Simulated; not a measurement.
# Ti2Tl: what a guessed cell relaxes into

Where does this trial cell of Ti2Tl go when cell and atoms are let free?

Program: an electronic-structure code. Level of theory: DFT PBE, scalar-relativistic, plane waves, PAW. These are calculated values, not measurements.

### Step 1. The system as given

It takes space group Fm-3m (No. 225, cubic). The conventional cell has a = 5.894 Å, b = 5.894 Å, c = 5.894 Å, α = 90.00°, β = 90.00°, γ = 90.00°. Ti (site symmetry -43m) has 4 Tl at 2.55 Å as nearest neighbours. Tl (site symmetry m-3m) is surrounded by 8 Ti at 2.55 Å.

Structure file:

```
CELL_PARAMETERS angstrom
0.00000 2.94712 2.94712
2.94712 0.00000 2.94712
2.94712 2.94712 0.00000
ATOMIC_POSITIONS crystal
Ti 0.25000 0.25000 0.25000
Ti 0.75000 0.75000 0.75000
Tl 0.00000 0.00000 0.00000
```

A structure generator made this guess: species swapped into a database cell of DyH2 (Fm-3m, No. 225), with Tl on the Dy sites and Ti on the H sites. Its size is a rough estimate.

### Step 2. The guess as it stands, on a coarse mesh

Contents of input.yaml:

```yaml
crystal:
  lattice:
    - [0.0, 2.94711769, 2.94711769]
    - [2.94711769, 0.0, 2.94711769]
    - [2.94711769, 2.94711769, 0.0]
  atoms:
    - { symbol: Ti, position: [0.25, 0.25, 0.25] }
    - { symbol: Ti, position: [0.75, 0.75, 0.75] }
    - { symbol: Tl, position: [0.0, 0.0, 0.0] }
basis:
  ecutwfc: 420
kpoints:
  mp_grid: { grid: [6, 6, 6] }
hamiltonian:
  xc: pbe
scf:
  occupations: { method: gaussian, width: 0.1 }
  lower_state_search: "off"
output:
  forces: true
  stress: true
  eigenvalues: true
```

The run is started by

```console
dft run input.yaml --threads 1 --pin off --max-ram 2048MiB --backend cpu --events-out ev --progress --plain --runs-dir out
```

Log (excerpt; [...] marks lines left out):

```text
Warning: RAYON_NUM_THREADS=1 ignored (pool sized by the plan → 1); use --threads N
[...]
Pseudopotentials: kind: paw
Pseudopotential: Ti, paw, valence charge 12, recommended cutoff 420 eV (normal), Ti.paw
Pseudopotential: Tl, paw, valence charge 13, recommended cutoff 420 eV (normal), Tl.paw
Functional definition: PBE
[...]
Crystal: 3 atoms, lattice volume = 51.194 Å³
Basis set: ecut = 420 eV, 965 PW (Γ), exchange–correlation on 60×60×60 points (8 copies of the dense FFT grid, shifted against one another)
Bands: 23, of which v1, the nominal top of the filled ones, is band 19 counted from 1 (18 counted from 0)
Symmetry: 48 space group operations
Space group: Fm-3m (ITA 225), of the structure as read, at distance tolerance 3.7e-5 Å
k-points: 16 of 216
[...]
SCF iter   1: F=—  HF=-16440.001396 eV  |F-HF|=—  |Δ(HF+E_count)|=         —  Δρ=1.09e-2  dr2=5.16e-2  ethr=1.77e-3  ⟨swp⟩=4.4  Hψ=1591  notcnv=0
[...]
SCF iter   7: F=-16439.991699 eV  HF=-16439.991699 eV  |F-HF|=2.18e-8  |Δ(HF+E_count)|=   4.38e-8  Δρ=7.12e-6  dr2=4.01e-8  ethr=2.70e-10  ⟨swp⟩=4.8  Hψ=1289  notcnv=0
[...]
SCF converged after 7 iterations
Free energy (F): -16439.991699 eV
[...]
E sigma→0 (E₀):  -16439.977179 eV
Entropy (-TS):   -0.029038 eV (-9.679 meV/atom)
Fermi energy:    15.302116 eV
[...]
--- Forces (eV/Å), atoms counted from 1 ---
  atom   1  Ti    -0.00000000    -0.00000000     0.00000000
  atom   2  Ti    -0.00000000    -0.00000000     0.00000000
  atom   3  Tl    -0.00000000     0.00000000     0.00000000
[...]
--- Stress (GPa, compression-positive) ---
       44.777497      -0.000000      -0.000000
        0.000000      44.777497       0.000000
        0.000000      -0.000000      44.777497
  P = ⅓ Tr σ = 44.7775 GPa (447.775 kbar)
--- Band table (eV; the first three rows and the last of 16) ---
  k-point 0: bands = ["-41.2864", "-41.1736", "-17.7200", "-17.7200", "-17.7200", "-17.4375", "-17.4375", "-17.4375", "3.1805", "3.1805", "3.1805", "3.2611", "3.2611", "5.6463", "13.0840", "13.0840", "13.0840", "14.7791", "14.7791", "18.1071", "18.1071", "18.1071", "18.9416"]
[...]
```

Run time: 2.5 s. Hardware: 1 thread of Arm Neoverse N1, shared host; peak memory 0.37 GiB.

Read-out: pressure 44.8 GPa, largest force 0.00 eV/Å, gap on this mesh none (metal). A cheap, loose relaxation comes first.

### Step 3. Coarse relaxation

Changes to input.yaml since step 2:

```diff
@@ -22 +22,6 @@
   eigenvalues: true
+relax:
+  adjacent_minimum: "off"
+  f_tol: 0.04
+  max_steps: 70
+  cell: { stress_tol: 0.4 }
```

The run is started by

```console
dft run input.yaml --threads 1 --pin off --max-ram 2048MiB --backend cpu --events-out ev --progress --plain --runs-dir out
```

Log:

```text
Warning: RAYON_NUM_THREADS=1 ignored (pool sized by the plan → 1); use --threads N
Engine: dft, aarch64-unknown-linux-gnu
[... 4 set-up lines as earlier in the session ...]
  parameter kappa = 0.804
  parameter beta = 0.06672455060314922
  exchange = pbe_x(kappa = kappa, mu = beta*pi^2/3)
  correlation = pbe_c(beta = beta)
Crystal: 3 atoms, lattice volume = 51.194 Å³
Basis set: ecut = 420 eV, 965 PW (Γ), exchange–correlation on 60×60×60 points (8 copies of the dense FFT grid, shifted against one another)
Bands: 23, of which v1, the nominal top of the filled ones, is band 19 counted from 1 (18 counted from 0)
[... 2 set-up lines as earlier in the session ...]
k-points: 16 of 216
Non-local potential: Ti, projectors of the file, l = 0: 3, l = 1: 2, l = 2: 3, l = 3: 1
Non-local potential: Tl, projectors of the file, l = 0: 2, l = 1: 2, l = 2: 2, l = 3: 1
PAW form: soft (Blöchl's): semilocal exchange-correlation on the pseudo side does not see the compensation charge
PAW one-centre angular grid: Ti, 590 points (default); XC on 64 Gauss nodes
PAW one-centre angular grid: Tl, 590 points (default); XC on 64 Gauss nodes
Initial density: superposition of atomic densities (neutral atoms: chi_scale 0, normalization atom), corrected by the library's trained network
Initial wavefunctions: pseudopotential atomic-orbital guess
Functional: x = pbe(κ = 0.804, μ = 0.2195149727645171), c = pbe(β = 0.06672455060314922)
SCF iter   1: F=—  HF=-16440.001396 eV  |F-HF|=—  |Δ(HF+E_count)|=         —  Δρ=1.09e-2  dr2=5.16e-2  ethr=1.77e-3  ⟨swp⟩=4.4  Hψ=1591  notcnv=0
preconditioner: auto → Kerker (q_TF=auto, 2.585 Å⁻¹)  [metal: Δε(μ)=0.056 eV  Ē_g=8.702 eV  σ=0.100 eV  W_gap=0.29  n_scr=14 (ndim 8)  ℏωp=23.8 eV  f_vac=0.000  D(μ)=5.38/eV (n_scr^D=64)]
SCF iter   2: F=—  HF=-16439.993476 eV  |F-HF|=—  |Δ(HF+E_count)|=   7.92e-3  Δρ=5.74e-3  dr2=1.23e-2  ethr=1.39e-4  ⟨swp⟩=1.0  Hψ=496  notcnv=0
SCF iter   3: F=—  HF=-16439.991724 eV  |F-HF|=—  |Δ(HF+E_count)|=   1.75e-3  Δρ=1.16e-3  dr2=5.54e-4  ethr=3.34e-5  ⟨swp⟩=2.0  Hψ=517  notcnv=0
SCF iter   4: F=—  HF=-16439.991701 eV  |F-HF|=—  |Δ(HF+E_count)|=   2.32e-5  Δρ=2.81e-4  dr2=3.03e-5  ethr=1.50e-6  ⟨swp⟩=2.1  Hψ=453  notcnv=0
SCF iter   5: F=—  HF=-16439.991699 eV  |F-HF|=—  |Δ(HF+E_count)|=   2.31e-6  Δρ=7.05e-5  dr2=3.23e-6  ethr=8.18e-8  ⟨swp⟩=3.0  Hψ=671  notcnv=0
SCF iter   6: F=—  HF=-16439.991699 eV  |F-HF|=—  |Δ(HF+E_count)|=   6.93e-8  Δρ=2.27e-5  dr2=4.51e-7  ethr=8.74e-9  ⟨swp⟩=2.0  Hψ=434  notcnv=0
SCF iter   7: F=-16439.991699 eV  HF=-16439.991699 eV  |F-HF|=2.18e-8  |Δ(HF+E_count)|=   4.37e-8  Δρ=7.12e-6  dr2=4.02e-8  ethr=2.70e-10  ⟨swp⟩=4.8  Hψ=1289  notcnv=0
SCF 1 converged in 7 iterations: F = -16439.991699 eV  dr2 = 4.02e-8
relax step   1: F+E_penalty+E_count = -16439.99169857 eV  Δ(F+E_penalty+E_count) = +0.000e0 eV  max|allowed force component| = 4.626e-18 eV/Å  Δτ_max = 0.0000 Å  P = +44.777 GPa  Ω = 51.194 Å³  (7 SCF iters, dr2 threshold 1.00e-7 eV, accepted)
Crystal: 3 atoms, lattice volume = 59.053 Å³
Basis set: ecut = 420 eV, 1139 PW (Γ), exchange–correlation on 60×60×60 points (8 copies of the dense FFT grid, shifted against one another)
Initial density: handed on by an earlier stage of this run
Initial wavefunctions: those handed on with the density
iter 1 solved again at ethr=3.77e-4 eV; its pass at ethr=3.10e-3 eV (dr2=1.39e-1 eV) is discarded
SCF iter   1: F=—  HF=-16441.444196 eV  |F-HF|=—  |Δ(HF+E_count)|=         —  Δρ=1.18e-2  dr2=1.38e-1  ethr=3.77e-4  ⟨swp⟩=1.0  Hψ=2154  notcnv=0
preconditioner: auto → Kerker (q_TF=auto, 2.524 Å⁻¹)  [metal: Δε(μ)=0.073 eV  Ē_g=8.285 eV  σ=0.100 eV  W_gap=0.37  n_scr=14 (ndim 8)  ℏωp=22.1 eV  f_vac=0.000  D(μ)=4.72/eV (n_scr^D=58)]
SCF iter   2: F=—  HF=-16441.417033 eV  |F-HF|=—  |Δ(HF+E_count)|=   2.72e-2  Δρ=5.52e-3  dr2=3.00e-2  ethr=3.73e-4  ⟨swp⟩=2.0  Hψ=527  notcnv=0
SCF iter   3: F=—  HF=-16441.408173 eV  |F-HF|=—  |Δ(HF+E_count)|=   8.86e-3  Δρ=1.69e-3  dr2=2.03e-3  ethr=8.11e-5  ⟨swp⟩=2.0  Hψ=516  notcnv=0
SCF iter   4: F=—  HF=-16441.407769 eV  |F-HF|=—  |Δ(HF+E_count)|=   4.05e-4  Δρ=4.69e-4  dr2=1.11e-4  ethr=5.48e-6  ⟨swp⟩=2.0  Hψ=525  notcnv=0
SCF iter   5: F=—  HF=-16441.407781 eV  |F-HF|=—  |Δ(HF+E_count)|=   1.21e-5  Δρ=1.20e-4  dr2=1.60e-5  ethr=3.01e-7  ⟨swp⟩=2.6  Hψ=575  notcnv=0
SCF iter   6: F=—  HF=-16441.407782 eV  |F-HF|=—  |Δ(HF+E_count)|=   8.39e-7  Δρ=4.66e-5  dr2=2.29e-6  ethr=4.34e-8  ⟨swp⟩=2.0  Hψ=427  notcnv=0
SCF iter   7: F=-16441.407781 eV  HF=-16441.407781 eV  |F-HF|=1.15e-7  |Δ(HF+E_count)|=   2.18e-7  Δρ=1.29e-5  dr2=1.63e-7  ethr=8.11e-10  ⟨swp⟩=2.9  Hψ=1353  notcnv=0
SCF 2 converged in 7 iterations: F = -16441.407781 eV  dr2 = 1.63e-7
relax step   2: F+E_penalty+E_count = -16441.40778123 eV  Δ(F+E_penalty+E_count) = -1.416e0 eV  max|allowed force component| = 5.089e-17 eV/Å  Δτ_max = 0.0000 Å  P = +16.140 GPa  Ω = 59.053 Å³  energy of the carried Pulay correction = -2.591e-3 eV  (7 SCF iters, dr2 threshold 3.00e-7 eV, accepted)
Crystal: 3 atoms, lattice volume = 64.628 Å³
Basis set: ecut = 420 eV, 1243 PW (Γ), exchange–correlation on 60×60×60 points (8 copies of the dense FFT grid, shifted against one another)
iter 1 solved again at ethr=8.99e-5 eV; its pass at ethr=3.10e-3 eV (dr2=3.33e-2 eV) is discarded
SCF iter   1: F=—  HF=-16441.757138 eV  |F-HF|=—  |Δ(HF+E_count)|=         —  Δρ=5.62e-3  dr2=3.30e-2  ethr=8.99e-5  ⟨swp⟩=1.0  Hψ=2141  notcnv=0
preconditioner: auto → Kerker (q_TF=auto, 2.486 Å⁻¹)  [metal: Δε(μ)=0.084 eV  Ē_g=7.832 eV  σ=0.100 eV  W_gap=0.43  n_scr=14 (ndim 8)  ℏωp=21.2 eV  f_vac=0.000  D(μ)=4.99/eV (n_scr^D=58)]
SCF iter   2: F=—  HF=-16441.750386 eV  |F-HF|=—  |Δ(HF+E_count)|=   6.75e-3  Δρ=2.95e-3  dr2=8.32e-3  ethr=8.91e-5  ⟨swp⟩=2.1  Hψ=462  notcnv=0
SCF iter   3: F=—  HF=-16441.747931 eV  |F-HF|=—  |Δ(HF+E_count)|=   2.46e-3  Δρ=8.00e-4  dr2=4.92e-4  ethr=2.25e-5  ⟨swp⟩=2.0  Hψ=515  notcnv=0
SCF iter   4: F=—  HF=-16441.747871 eV  |F-HF|=—  |Δ(HF+E_count)|=   6.05e-5  Δρ=2.52e-4  dr2=4.42e-5  ethr=1.33e-6  ⟨swp⟩=2.0  Hψ=536  notcnv=0
SCF iter   5: F=—  HF=-16441.747886 eV  |F-HF|=—  |Δ(HF+E_count)|=   1.57e-5  Δρ=8.04e-5  dr2=9.26e-6  ethr=1.19e-7  ⟨swp⟩=2.6  Hψ=571  notcnv=0
SCF iter   6: F=—  HF=-16441.747886 eV  |F-HF|=—  |Δ(HF+E_count)|=   1.12e-7  Δρ=3.04e-5  dr2=9.67e-7  ethr=2.50e-8  ⟨swp⟩=2.1  Hψ=448  notcnv=0
SCF iter   7: F=-16441.747886 eV  HF=-16441.747886 eV  |F-HF|=3.76e-8  |Δ(HF+E_count)|=   1.05e-7  Δρ=7.73e-6  dr2=5.76e-8  ethr=8.11e-10  ⟨swp⟩=5.1  Hψ=1539  notcnv=0
SCF 3 converged in 7 iterations: F = -16441.747886 eV  dr2 = 5.76e-8
relax step   3: F+E_penalty+E_count = -16441.74788602 eV  Δ(F+E_penalty+E_count) = -3.401e-1 eV  max|allowed force component| = 7.556e-17 eV/Å  Δτ_max = 0.0000 Å  P = +4.317 GPa  Ω = 64.628 Å³  energy of the carried Pulay correction = -4.218e-3 eV  (7 SCF iters, dr2 threshold 3.00e-7 eV, accepted)
[... 11 lines left out ...]
relax step   4: F+E_penalty+E_count = -16441.78232977 eV  Δ(F+E_penalty+E_count) = -3.444e-2 eV  max|allowed force component| = 6.900e-17 eV/Å  Δτ_max = 0.0000 Å  P = +0.651 GPa  Ω = 66.934 Å³  energy of the carried Pulay correction = -4.846e-3 eV  (6 SCF iters, dr2 threshold 3.00e-7 eV, accepted)
[... 13 lines left out ...]
relax step   5: F+E_penalty+E_count = -16441.78311657 eV  Δ(F+E_penalty+E_count) = -7.868e-4 eV  max|allowed force component| = 6.052e-17 eV/Å  Δτ_max = 0.0000 Å  P = -0.002 GPa  Ω = 67.384 Å³  energy of the carried Pulay correction = -4.966e-3 eV  (6 SCF iters, dr2 threshold 3.00e-7 eV, accepted)
[... 11 lines left out ...]
relax step   6: F+E_penalty+E_count = -16441.80127666 eV  Δ(F+E_penalty+E_count) = -1.816e-2 eV  max|allowed force component| = 5.513e-17 eV/Å  Δτ_max = 0.0000 Å  P = +0.606 GPa  Ω = 67.384 Å³  stress off target by 6.06e-1 GPa  SCF on the basis re-selected at this cell (its energy is not comparable with the rows above)  (6 SCF iters)
[... 13 lines left out ...]
relax step   7: F+E_penalty+E_count = -16441.80206544 eV  Δ(F+E_penalty+E_count) = -7.888e-4 eV  max|allowed force component| = 5.860e-17 eV/Å  Δτ_max = 0.0000 Å  P = +0.069 GPa  Ω = 67.805 Å³  energy of the carried Pulay correction = -9.288e-5 eV  (6 SCF iters, dr2 threshold 3.00e-7 eV, accepted)
iter 1 solved again at ethr=2.84e-8 eV; its pass at ethr=3.10e-3 eV (dr2=1.05e-5 eV) is discarded
SCF iter   1: F=—  HF=-16441.802169 eV  |F-HF|=—  |Δ(HF+E_count)|=         —  Δρ=1.20e-5  dr2=2.40e-8  ethr=2.84e-8  ⟨swp⟩=3.8  Hψ=2555  notcnv=0
preconditioner: auto → Kerker (q_TF=auto, 2.466 Å⁻¹)  [metal: Δε(μ)=0.081 eV  Ē_g=7.543 eV  σ=0.100 eV  W_gap=0.42  n_scr=14 (ndim 8)  ℏωp=20.7 eV  f_vac=0.000  D(μ)=5.22/eV (n_scr^D=58)]
SCF iter   2: F=—  HF=-16441.802179 eV  |F-HF|=—  |Δ(HF+E_count)|=   9.97e-6  Δρ=6.24e-6  dr2=7.20e-9  ethr=6.48e-11  ⟨swp⟩=2.1  Hψ=626  notcnv=0
iter 3 did not close the SCF: its close was put off for the readings that it lacked (scf_convergence_deferred on its scf_iter line)
SCF iter   3: F=-16441.802179 eV  HF=-16441.802179 eV  |F-HF|=9.46e-11  |Δ(HF+E_count)|=   2.49e-8  Δρ=1.31e-6  dr2=1.66e-9  ethr=1.95e-11  ⟨swp⟩=2.0  Hψ=503  notcnv=0
iter 4 did not close the SCF: its close was put off for the readings that it lacked (scf_convergence_deferred on its scf_iter line)
SCF iter   4: F=-16441.802179 eV  HF=-16441.802179 eV  |F-HF|=1.46e-11  |Δ(HF+E_count)|=  2.00e-10  Δρ=5.27e-7  dr2=3.73e-10  ethr=4.49e-12  ⟨swp⟩=2.0  Hψ=447  notcnv=0
iter 5 did not close the SCF: its close was put off for the readings that it lacked (scf_convergence_deferred on its scf_iter line)
SCF iter   5: F=-16441.802179 eV  HF=-16441.802179 eV  |F-HF|=1.46e-11  |Δ(HF+E_count)|=  3.27e-11  Δρ=2.16e-7  dr2=4.93e-11  ethr=1.01e-12  ⟨swp⟩=2.0  Hψ=434  notcnv=0
SCF iter   6: F=-16441.802179 eV  HF=-16441.802179 eV  |F-HF|=7.28e-12  |Δ(HF+E_count)|=  7.28e-12  Δρ=2.94e-8  dr2=8.61e-13  ethr=1.00e-12  ⟨swp⟩=2.0  Hψ=884  notcnv=0
SCF 8 converged in 6 iterations: F = -16441.802179 eV  dr2 = 8.61e-13
relax step   8: F+E_penalty+E_count = -16441.80217946 eV  Δ(F+E_penalty+E_count) = -1.140e-4 eV  max|allowed force component| = 4.896e-17 eV/Å  Δτ_max = 0.0000 Å  P = +0.065 GPa  Ω = 67.805 Å³  stress off target by 6.46e-2 GPa  SCF on the basis re-selected at this cell (its energy is not comparable with the rows above)  (6 SCF iters)
basis re-selected at this cell: Δ(F+E_penalty+E_count) = -1.140e-4 eV, ΔP = -0.004 GPa vs the last step (what re-selecting the basis moved, of the pressure what is left beyond the Pulay correction that the steps carried, after the strain that the cell walked since its last selection, with what the two solves' SCF thresholds leave and, on support functions, any second-order correction that the steps lacked; it is no measure of the basis error at this ecutwfc). This SCF's stress stands 6.46e-2 GPa from its target on what of the cell is left free (relax.cell.stress_tol is 4.00e-1 GPa) and its largest allowed force component is 4.90e-17 eV/Å (relax.f_tol is 4.00e-2 eV/Å): within both
SCF converged after 6 iterations
Free energy (F): -16441.802179 eV
Harris-Foulkes:  -16441.802179 eV  (|F-HF|=7.28e-12)
Internal energy: -16441.776059 eV  (E = F + TS)
E sigma→0 (E₀):  -16441.789119 eV
Entropy (-TS):   -0.026120 eV (-8.707 meV/atom)
Fermi energy:    10.837102 eV
--- Per-component energies (eV) ---
  E_band       = -366.992378
  E_kinetic    = 876.939612
  E_local      = -2886.771133  (includes V_loc(G=0)·N_el)
  E_nonlocal   = 334.348157
  E_hartree    = 1155.199483
  E_xc         = -423.634095
  E_vxc        = -383.904538  (∫ρ·V_xc dr)
  E_paw        = -12261.644196  (= ΣΔE_a)
  E_vpaw       = -618.003737  (= ΣTr[D̂ρ^β])
  E_aug_tail   = 0.000286  (compensation charges beyond the density's cutoff)
  E_ewald      = -3236.214174
  E_smearing   = -0.026120  (= −TS)
  E_closure    = -0.000000  (closes the sum)
  Σ components = -16441.802179   (vs F -16441.802179, Δ=0.00e0)
--- Forces (eV/Å), atoms counted from 1 ---
  atom   1  Ti    -0.00000000    -0.00000000    -0.00000000
  atom   2  Ti     0.00000000     0.00000000     0.00000000
  atom   3  Tl     0.00000000    -0.00000000    -0.00000000
  max |Σ_I F_I| component: 6.94e-18 eV/Å
--- Stress (GPa, compression-positive) ---
        0.064634      -0.000000      -0.000000
       -0.000000       0.064634      -0.000000
       -0.000000      -0.000000       0.064634
  P = ⅓ Tr σ = 0.0646 GPa (0.646 kbar)
--- Band table (eV; the first three rows and the last of 16) ---
  k-point 0: bands = ["-46.3273", "-46.2950", "-22.6219", "-22.6219", "-22.6219", "-22.5194", "-22.5194", "-22.5194", "-0.5391", "-0.5391", "-0.5391", "-0.3995", "-0.3995", "2.3997", "9.2639", "9.2639", "9.2639", "10.3979", "10.3979", "12.7513", "12.7513", "12.7513", "13.3109"]
  k-point 1: bands = ["-46.3251", "-46.2971", "-22.6152", "-22.6152", "-22.6151", "-22.5283", "-22.5265", "-22.5265", "-0.5492", "-0.5375", "-0.5375", "-0.3937", "-0.3937", "2.6604", "8.8810", "9.3901", "9.3901", "10.4926", "10.4926", "12.4429", "12.6030", "12.6030", "12.9274"]
  k-point 2: bands = ["-46.3190", "-46.3030", "-22.5978", "-22.5967", "-22.5967", "-22.5498", "-22.5455", "-22.5455", "-0.5722", "-0.5349", "-0.5349", "-0.3811", "-0.3811", "3.3093", "8.0698", "9.6725", "9.6725", "10.8125", "10.8125", "11.8432", "12.1246", "12.1246", "12.2697"]
  k-point 15: bands = ["-46.3135", "-46.3082", "-22.6475", "-22.6369", "-22.6022", "-22.5411", "-22.5075", "-22.5009", "-0.5993", "-0.5439", "-0.5139", "-0.4039", "-0.3407", "4.2029", "7.9320", "9.2268", "10.0098", "10.5565", "10.6432", "11.0651", "11.8490", "12.0647", "12.1180"]
--- Relaxed structure (6 steps of the walk, 6 accepted, 2 SCFs on fresh bases) ---
  F+E_penalty+E_count = -16441.80217946 eV   max|allowed force component| = 4.896e-17 eV/Å   (the final SCF, on the basis selected at the relaxed cell)
  cell:  # Å, volume = 67.8053 Å³
    - [-2.7769783308893357e-33, 3.236516703613875, 3.236516703613875]
    - [3.236516703613875, -9.935969734534015e-34, 3.236516703613875]
    - [3.236516703613875, 3.236516703613875, -2.3948248554609272e-33]
  atoms:
    - { symbol: Ti, position: [0.25, 0.25, 0.25] }
    - { symbol: Ti, position: [0.7500000000000001, 0.7500000000000001, 0.7500000000000001] }
    - { symbol: Tl, position: [1.2580660244414802e-33, -1.3372854095795463e-33, -4.738972103188925e-34] }
```

Wall time 23 s (1 thread of Arm Neoverse N1, shared host); peak memory 0.41 GiB.

Step by step:

| step | E - E(step 1) (eV/cell) | largest force component (eV/Å) | pressure (GPa) | volume (Å³) |
| --- | --- | --- | --- | --- |
| 1 | 0.0000 | 0.0000 | 44.78 | 51.19 |
| 2 | -1.4161 | 0.0000 | 16.14 | 59.05 |
| 3 | -1.7562 | 0.0000 | 4.32 | 64.63 |
| 4 | -1.7906 | 0.0000 | 0.65 | 66.93 |
| 5 | -1.7914 | 0.0000 | 0.00 | 67.38 |
| 6 | -1.8096 | 0.0000 | 0.61 | 67.38 |
| 7 | -1.8104 | 0.0000 | 0.07 | 67.81 |
| 8 | -1.8105 | 0.0000 | 0.06 | 67.81 |

Step 1 is the start. Steps 6, 8 each repeat the geometry before them on a plane-wave basis chosen anew, so the energy can jump there without any move.

Lengths and angles in the start's conventional setting:

|  | before | after | change |
| --- | --- | --- | --- |
| a (Å) | 5.894 | 6.473 | +9.8 % |
| b (Å) | 5.894 | 6.473 | +9.8 % |
| c (Å) | 5.894 | 6.473 | +9.8 % |
| volume (Å³/atom) | 17.06 | 22.60 | +32.4 % |
| shortest distance (Å) | 2.552 | 2.803 | +9.8 % |
| space group (0.01 Å) | Fm-3m | Fm-3m | same |

Forces and stress were held to the start's 48 operations: a distortion of lower symmetry was not tested.

### Step 4. Spin check on a coarse mesh

Contents of input.yaml:

```yaml
crystal:
  lattice:
    - [0.0, 3.2365167036, 3.2365167036]
    - [3.2365167036, 0.0, 3.2365167036]
    - [3.2365167036, 3.2365167036, 0.0]
  atoms:
    - { symbol: Ti, position: [0.25, 0.25, 0.25], spin: 1.0 }
    - { symbol: Ti, position: [0.75, 0.75, 0.75], spin: 1.0 }
    - { symbol: Tl, position: [0.0, 0.0, 0.0] }
basis:
  ecutwfc: 420
kpoints:
  mp_grid: { grid: [6, 6, 6] }
hamiltonian:
  xc: pbe
scf:
  occupations: { method: gaussian, width: 0.1 }
  lower_state_search: "off"
output:
  forces: true
  stress: true
  eigenvalues: true
  populations: true
magnetization:
  spin_polarized: true
```

The run is started by

```console
dft run input.yaml --threads 1 --pin off --max-ram 2048MiB --backend cpu --events-out ev --progress --plain --runs-dir out
```

Log (excerpt; [...] marks lines left out):

```text
[...]
SCF converged after 20 iterations
Magnetization: 2.0498 μB (19.5249 up, 17.4751 down)
Absolute magnetization: 2.1371 μB (∫|ρ↑−ρ↓|, with the PAW one-centre terms)
Spin contamination: 0.0242 ħ² per cell (⟨S²⟩ above its minimum at these occupations)
Per-site moments (μB) at R_I (Å): [(0.7968665421973306, 1.1561985950997364), (0.7968665421973306, 1.1561985950997364), (-0.007991697857908568, 1.1561985950997364)]
Free energy (F): -16441.836589 eV
[...]
E sigma→0 (E₀):  -16441.831129 eV
Entropy (-TS):   -0.010919 eV (-3.640 meV/atom)
Fermi energy:    10.977210 eV
[...]
--- Forces (eV/Å), atoms counted from 1 ---
  atom   1  Ti    -0.00000000     0.00000000     0.00000000
  atom   2  Ti     0.00000000     0.00000000    -0.00000000
  atom   3  Tl    -0.00000000     0.00000000     0.00000000
[...]
--- Stress (GPa, compression-positive) ---
        1.717565      -0.000000       0.000000
       -0.000000       1.717565       0.000000
       -0.000000      -0.000000       1.717565
  P = ⅓ Tr σ = 1.7176 GPa (17.176 kbar)
--- Band table (eV; the first three rows and the last of 32) ---
  k-point 0 ↑: bands = ["-46.6142", "-46.5815", "-22.9155", "-22.9155", "-22.9155", "-22.8110", "-22.8110", "-22.8110", "-0.4913", "-0.4913", "-0.4913", "-0.3631", "-0.3631", "2.3406", "9.1656", "9.1656", "9.1656", "9.9030", "9.9030", "12.5969", "12.5969", "12.5969", "12.7862", "12.7862"]
[...]
--- Löwdin populations: 3 sites ---
  site symbol       q [e]    m [muB]
     0     Ti     11.2389     1.0403
     1     Ti     11.2389     1.0403
     2     Tl     14.3569    -0.0684
  spilling = 0.004465 (of n_electrons = 37.000000)
```

Run time: 13 s. Hardware: 1 thread of Arm Neoverse N1, shared host; peak memory 0.4 GiB.

By site:

```tsv
atom	moment in the atom's sphere (μB)	Löwdin electrons
Ti1	0.80	11.24
Ti2	0.80	11.24
Tl3	-0.01	14.36
```

The Löwdin counts miss 0.17 of the 37 electrons, which the atomic orbitals do not span, so they are no charges.

The same cell is solved with trial moments on Ti. The largest site moment that stays is 0.80 μB and the cell's total 2.05 μB. The workflow keeps spin only above 0.25 μB on a site, so spin is kept from here on.

(Part 1 of 2 ends here.)
